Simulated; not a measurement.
**BGeH (singlet): wave-function methods side by side at distance B2–H3 = 2.151 Å, cc-pVDZ**

Aim: climb from Hartree-Fock through coupled cluster and multireference methods for BGeH (singlet) at one geometry and basis, and see what each rung misses.

Computed with an electronic-structure code, Gaussian basis. Level: cc-pVDZ, core rule «outside noble gas», up to 15 orbitals frozen.

The runs, in order: UHF; CCSD(T) on RHF; CCSD(T) on UHF; BCCD(T) on RHF; CISD; CCSDT(Q) on RHF; CCSDT(Q) on UHF; CASSCF and MRCISD+Q, 2 electrons in 2 orbitals; CASSCF and NEVPT2, 2 electrons in 2 orbitals; CASSCF and MRCISD+Q, 8 electrons in 9 orbitals; CASSCF and NEVPT2, 8 electrons in 9 orbitals.

16 further runs of the same task are left out: 12 that didn't finish, 4 set aside as unsound or not needed.

**1. What is computed**

The geometry derives from a PBE0/def2-TZVP stationary point (not a proven minimum). One bond is set to the value named and the two fragments are kept rigid. No spin-orbit coupling is included. The filled d shell of Ge may be among the frozen orbitals whatever the setting's name suggests; the logs give the count.

3 atoms, charge 0, spin multiplicity 1.

Atoms are counted from 1 here; the program's logs count them from 0.

Bond lengths: Ge1–B2 1.963 Å.

In the tables R marks a restricted determinant and U an unrestricted one; 'pair' is the active space of 2 electrons in 2 orbitals; 'valence' is the active space of 8 electrons in 9 orbitals; energies count from the table's Hartree-Fock row.

**2. UHF**

The input, in.yaml:

```yaml
crystal:
  periodic: [false, false, false]
  atoms:
    - {symbol: Ge, position_ang: [0.000000, 0.000000, -2.025540]}
    - {symbol: B, position_ang: [0.000000, 0.000000, -0.062730]}
    - {symbol: H, position_ang: [0.000000, 0.000000, 2.088270]}
basis:
  gaussian: {orbitals: cc-pVDZ}
magnetization: {spin_polarized: true, initial_magnetization: 0}
hamiltonian: {xc: hf}
output: {orbitals: {seedname: orbitals}}
```

Launch:

```console
$ dft run in.yaml --threads 1 --pin off --events-out ev --progress --plain --max-ram 2393MiB
```

Output:

```text
Functional definition: HF
  name "HF"
  cite "Fock, Z. Phys. 61, 126 (1930) doi:10.1007/BF01340294"
  parent pbe
  exchange = exact_x
  correlation = 0
506 factors; integrals over basis functions are off by at most 1.8e-3 eV
mean field evaluation 1: about -57151.9920 eV, gradient 7.3e0 eV
mean field evaluation 2: about -57152.0020 eV, gradient 7.3e0 eV
mean field evaluation 4: about -57153.0446 eV, gradient 1.4e0 eV
mean field evaluation 8: about -57153.1091 eV, gradient 1.3e-1 eV
mean field evaluation 16: about -57153.2580 eV, gradient 9.7e-1 eV
mean field evaluation 32: about -57154.5506 eV, gradient 3.5e-4 eV
mean field evaluation 64: about -57152.6449 eV, gradient 5.2e-2 eV
mean field evaluation 96: about -57154.4970 eV, gradient 3.6e-1 eV
mean field evaluation 128: about -57154.4687 eV, gradient 5.4e-1 eV
mean field evaluation 160: about -57154.5397 eV, gradient 2.0e-1 eV
mean field evaluation 192: about -57153.1422 eV, gradient 5.6e0 eV
mean field evaluation 224: about -57154.4323 eV, gradient 5.7e-1 eV
mean field evaluation 256: about -57153.6946 eV, gradient 6.5e-1 eV
mean field evaluation 288: about -57153.7334 eV, gradient 1.9e0 eV
mean field evaluation 320: about -57153.3154 eV, gradient 1.2e-1 eV
mean field evaluation 352: about -57150.6688 eV, gradient 7.3e0 eV
mean field -57154.55063193 eV, -2100.3909949778 hartree, gradient 3.0e-5 eV, S^2 1.644539; 10 other end points of the search recorded, 0 dependent functions left out
reference -57154.55063193 eV, -2100.3909949778 hartree; 19, 19 occupied and 27, 27 virtual orbitals, 506 factors
Total energy: -57154.55063193 eV, -2100.3909949778 hartree
```

Wall time 2.4 s (1 thread of Intel Xeon 6975P-C, shared host).

From the report: ⟨S²⟩ of the determinant 1.645 (pure singlet: 0.00). The determinant is far from a pure spin state, so its energy mixes those of several spin states (harmless only where they are near-degenerate, as at dissociation).

The unrestricted solution breaks the spin symmetry, so the restricted determinant is unstable here.

**3. CCSD(T) on RHF**

in.yaml: that of step 2 with these lines changed.

```diff
@@ -8,4 +8,3 @@
   gaussian: {orbitals: cc-pVDZ}
-magnetization: {spin_polarized: true, initial_magnetization: 0}
-hamiltonian: {xc: hf}
-output: {orbitals: {seedname: orbitals}}
+magnetization: {spin_polarized: false}
+correlation: {method: ccsd_t, electrons: outside_noble_gas}
```

Same command.

Output, cut to the lines that bear on the results:

```text
Functional definition: HF
  name "HF"
  cite "Fock, Z. Phys. 61, 126 (1930) doi:10.1007/BF01340294"
  parent pbe
[...]
506 factors; integrals over basis functions are off by at most 1.8e-3 eV
[...]
mean field -57153.10954894 eV, -2100.3380361544 hartree, gradient 5.7e-6 eV, S^2 0.000000; 4 other end points of the search recorded, 0 dependent functions left out; unrestricted orbitals would lower it
[...]
unrestricted determinant -57154.55063193 eV, -2100.3909949776 hartree, S^2 1.6445
15 core orbitals not correlated: weight in the atoms' cores, before any rotation towards them, 1.000 or more for the frozen orbitals, at most 0.000 for the correlated occupied ones
reference -57153.10954894 eV, -2100.3380361544 hartree; 4, 4 occupied and 27, 27 virtual orbitals, 506 factors
second order -4.14401405 eV of doubles, -0.00000000 eV of singles
cycle   1  -4.79188049 eV  change   -6.5e-1 eV  update   1.1e-1
[...]
cycle  15  -5.34732921 eV  change    2.2e-6 eV  update   2.2e-6
perturbative correction -0.29847255 eV, -0.0109686641 hartree
Total energy: -57158.75535070 eV, -2100.5455155423 hartree
```

It took 2.9 s on 1 thread of Intel Xeon 6975P-C, shared host.

From the report: correlation -5.6458 eV; T1 0.025; largest double amplitude 0.19.

**4. CCSD(T) on UHF**

in.yaml: that of step 3 with these lines changed.

```diff
@@ -8,3 +8,3 @@
   gaussian: {orbitals: cc-pVDZ}
-magnetization: {spin_polarized: false}
+magnetization: {spin_polarized: true, initial_magnetization: 0}
 correlation: {method: ccsd_t, electrons: outside_noble_gas}
```

The command is unchanged.

Output, cut to the lines that bear on the results:

```text
Functional definition: HF
  name "HF"
  cite "Fock, Z. Phys. 61, 126 (1930) doi:10.1007/BF01340294"
  parent pbe
[...]
506 factors; integrals over basis functions are off by at most 1.8e-3 eV
[...]
mean field -57154.55063193 eV, -2100.3909949778 hartree, gradient 2.5e-6 eV, S^2 1.644539; 32 other end points of the search recorded, 0 dependent functions left out
determinant -57154.55063193 eV, -2100.3909949778 hartree, with singles and doubles -57158.77473056 eV, -2100.5462277390 hartree
determinant -57153.90615057 eV, -2100.3673107244 hartree, with singles and doubles -57158.19488834 eV, -2100.5249189304 hartree
determinant -57153.87910948 eV, -2100.3663169829 hartree, with singles and doubles -57158.26408661 eV, -2100.5274619199 hartree
determinant -57153.59205287 eV, -2100.3557678469 hartree, with singles and doubles -57158.31722748 eV, -2100.5294148111 hartree
[...]
determinant -57153.59205287 eV, -2100.3557678469 hartree, with singles and doubles -57158.42284072 eV, -2100.5332960260 hartree
determinant -57153.10954894 eV, -2100.3380361544 hartree, with singles and doubles -57158.45687682 eV, -2100.5345468296 hartree
determinant -57153.99661370 eV, -2100.3706351832 hartree, with singles and doubles -57158.92328059 eV, -2100.5516868520 hartree
15 core orbitals not correlated: weight in the atoms' cores, before any rotation towards them, 0.999 or more for the frozen orbitals, at most 0.000 for the correlated occupied ones
reference -57154.55063193 eV, -2100.3909949778 hartree; 4, 4 occupied and 27, 27 virtual orbitals, 506 factors
second order -2.94210827 eV of doubles, -0.00000000 eV of singles
cycle   1  -4.32400039 eV  change   -7.6e-7 eV  update   3.5e-6
perturbative correction -0.29566203 eV, -0.0108653792 hartree
WARN: the results are in doubt because among natural orbitals full CI differs from the method by +0.513 eV
Total energy: -57159.17029436 eV, -2100.5607644405 hartree
In doubt: among natural orbitals full CI differs from the method by +0.513 eV
```

It took 14 s on 1 thread of Intel Xeon 6975P-C, shared host.

From the report: ⟨S²⟩ of the determinant 1.645 (pure singlet: 0.00); correlation -4.6197 eV; T1 0.099; largest double amplitude 0.19. The determinant is far from a pure spin state, so its energy mixes those of several spin states (harmless only where they are near-degenerate, as at dissociation). The program marks this result as in doubt; its last lines say why.

**5. BCCD(T) on RHF**

in.yaml: that of step 4 with these lines changed.

```diff
@@ -8,3 +8,3 @@
   gaussian: {orbitals: cc-pVDZ}
-magnetization: {spin_polarized: true, initial_magnetization: 0}
-correlation: {method: ccsd_t, electrons: outside_noble_gas}
+magnetization: {spin_polarized: false}
+correlation: {method: bccd_t, electrons: outside_noble_gas}
```

Launched as before.

Output, cut to the lines that bear on the results:

```text
Functional definition: HF
  name "HF"
  cite "Fock, Z. Phys. 61, 126 (1930) doi:10.1007/BF01340294"
  parent pbe
[...]
506 factors; integrals over basis functions are off by at most 1.8e-3 eV
[...]
mean field -57153.10954894 eV, -2100.3380361544 hartree, gradient 5.7e-6 eV, S^2 0.000000; 4 other end points of the search recorded, 0 dependent functions left out; unrestricted orbitals would lower it
[...]
unrestricted determinant -57154.55063193 eV, -2100.3909949776 hartree, S^2 1.6445
15 core orbitals not correlated: weight in the atoms' cores, before any rotation towards them, 1.000 or more for the frozen orbitals, at most 0.000 for the correlated occupied ones
reference -57153.10954894 eV, -2100.3380361544 hartree; 4, 4 occupied and 27, 27 virtual orbitals, 506 factors
second order -4.14401405 eV of doubles, -0.00000000 eV of singles
cycle   1  -4.81112330 eV  change   -6.7e-1 eV  update   1.1e-1
[...]
cycle  15  -5.32858920 eV  change    5.5e-6 eV  update   4.0e-6
perturbative correction -0.31751632 eV, -0.0116685094 hartree
Total energy: -57158.75565445 eV, -2100.5455267049 hartree
```

It took 3 s on 1 thread of Intel Xeon 6975P-C, shared host.

From the report: correlation -5.6461 eV; largest double amplitude 0.19.

**6. CISD**

in.yaml: that of step 5 with these lines changed.

```diff
@@ -8,3 +8,2 @@
   gaussian: {orbitals: cc-pVDZ}
-magnetization: {spin_polarized: false}
-correlation: {method: bccd_t, electrons: outside_noble_gas}
+correlation: {active_space: {ras: {orbitals: [4, 0, 27], electrons: 8, max_holes: 2, max_particles: 2}, fixed_orbitals: true}}
```

Same command.

Output:

```text
Functional definition: HF
  name "HF"
  cite "Fock, Z. Phys. 61, 126 (1930) doi:10.1007/BF01340294"
  parent pbe
  exchange = exact_x
  correlation = 0
506 factors; integrals over basis functions are off by at most 1.8e-3 eV
mean field evaluation 1: about -57151.9920 eV, gradient 1.0e1 eV
mean field evaluation 2: about -57152.0020 eV, gradient 1.0e1 eV
mean field evaluation 4: about -57153.0446 eV, gradient 1.9e0 eV
mean field evaluation 8: about -57153.1074 eV, gradient 2.9e-1 eV
mean field evaluation 16: about -57152.5665 eV, gradient 8.8e0 eV
mean field evaluation 32: about -57153.1095 eV, gradient 2.0e-6 eV
mean field -57153.10954894 eV, -2100.3380361544 hartree, gradient 5.7e-6 eV, S^2 0.000000; 4 other end points of the search recorded, 0 dependent functions left out
reference -57153.10954894 eV, -2100.3380361544 hartree; 19, 19 occupied and 27, 27 virtual orbitals, 506 factors
state -57157.90096988 eV, -2100.5141176263 hartree
Total energy: -57157.90096988 eV, -2100.5141176263 hartree
```

It took 0.82 s on 1 thread of Intel Xeon 6975P-C, shared host.

From the report: 4,581 determinants.

**7. CCSDT(Q) on RHF**

in.yaml: that of step 6 with these lines changed.

```diff
@@ -8,2 +8,3 @@
   gaussian: {orbitals: cc-pVDZ}
-correlation: {active_space: {ras: {orbitals: [4, 0, 27], electrons: 8, max_holes: 2, max_particles: 2}, fixed_orbitals: true}}
+magnetization: {spin_polarized: false}
+correlation: {method: ccsdt_q, electrons: outside_noble_gas}
```

Launched as before.

Output, cut to the lines that bear on the results:

```text
Functional definition: HF
  name "HF"
  cite "Fock, Z. Phys. 61, 126 (1930) doi:10.1007/BF01340294"
  parent pbe
[...]
856 factors; integrals over basis functions are off by at most 1.9e-7 eV
[...]
mean field -57153.10958390 eV, -2100.3380374391 hartree, gradient 5.9e-6 eV, S^2 0.000000; 3 other end points of the search recorded, 0 dependent functions left out; unrestricted orbitals would lower it
[...]
unrestricted determinant -57154.55067447 eV, -2100.3909965409 hartree, S^2 1.6445
15 core orbitals not correlated: weight in the atoms' cores, before any rotation towards them, 1.000 or more for the frozen orbitals, at most 0.000 for the correlated occupied ones
reference -57153.10958390 eV, -2100.3380374391 hartree; 4, 4 occupied and 27, 27 virtual orbitals, 856 factors
second order -4.14404720 eV of doubles, -0.00000000 eV of singles
cycle   1  -4.79188991 eV  change   -6.5e-1 eV  update   1.2e-1
[...]
cycle  27  -5.75261580 eV  change    6.6e-7 eV  update   1.7e-7
perturbative correction -0.07376479 eV, -0.0027108061 hartree
WARN: these amplitudes may be one of several solutions (largest doubles amplitude 0.58, level shift 0.00 eV)
Total energy: -57158.93596449 eV, -2100.5521529765 hartree
```

Run time: 4.9 s. Hardware: 1 thread of Intel Xeon 6975P-C, shared host.

From the report: correlation -5.8264 eV; T1 0.025; largest double amplitude 0.58. The report flags that the cluster equations may have other roots.

**8. CCSDT(Q) on UHF**

in.yaml: that of step 7 with these lines changed.

```diff
@@ -8,3 +8,3 @@
   gaussian: {orbitals: cc-pVDZ}
-magnetization: {spin_polarized: false}
+magnetization: {spin_polarized: true, initial_magnetization: 0}
 correlation: {method: ccsdt_q, electrons: outside_noble_gas}
```

The command is unchanged.

Output, cut to the lines that bear on the results:

```text
Functional definition: HF
  name "HF"
  cite "Fock, Z. Phys. 61, 126 (1930) doi:10.1007/BF01340294"
  parent pbe
[...]
856 factors; integrals over basis functions are off by at most 1.9e-7 eV
[...]
mean field -57154.55067447 eV, -2100.3909965409 hartree, gradient 2.2e-6 eV, S^2 1.644539; 35 other end points of the search recorded, 0 dependent functions left out
determinant -57154.55067447 eV, -2100.3909965409 hartree, with singles and doubles -57158.77477887 eV, -2100.5462295143 hartree
determinant -57153.90619064 eV, -2100.3673121970 hartree, with singles and doubles -57158.19485475 eV, -2100.5249176962 hartree
determinant -57153.87914781 eV, -2100.3663183914 hartree, with singles and doubles -57158.26411073 eV, -2100.5274628064 hartree
determinant -57153.59209189 eV, -2100.3557692810 hartree, with singles and doubles -57158.31726458 eV, -2100.5294161744 hartree
[...]
determinant -57153.10958390 eV, -2100.3380374391 hartree, with singles and doubles -57158.45692172 eV, -2100.5345484795 hartree
determinant -57153.99665567 eV, -2100.3706367254 hartree, with singles and doubles -57158.92332887 eV, -2100.5516886260 hartree
15 core orbitals not correlated: weight in the atoms' cores, before any rotation towards them, 0.999 or more for the frozen orbitals, at most 0.000 for the correlated occupied ones
reference -57154.55067447 eV, -2100.3909965409 hartree; 4, 4 occupied and 27, 27 virtual orbitals, 856 factors
second order -2.94211738 eV of doubles, -0.00000000 eV of singles
cycle   1  -3.50631613 eV  change   -5.6e-1 eV  update   1.0e-1
[...]
cycle  36  -4.91437707 eV  change    5.3e-7 eV  update   3.1e-7
perturbative correction -0.11964712 eV, -0.0043969507 hartree
WARN: the results are in doubt because among natural orbitals full CI differs from the method by +0.698 eV
Total energy: -57159.58469867 eV, -2100.5759935181 hartree
In doubt: among natural orbitals full CI differs from the method by +0.698 eV
```

Wall time 25 s (1 thread of Intel Xeon 6975P-C, shared host).

From the report: ⟨S²⟩ of the determinant 1.645 (pure singlet: 0.00); correlation -5.0340 eV; T1 0.121; largest double amplitude 0.77. The determinant is far from a pure spin state, so its energy mixes those of several spin states (harmless only where they are near-degenerate, as at dissociation). Mind the lines of doubt at the end of the log.

(Part 1 of 2 ends here.)
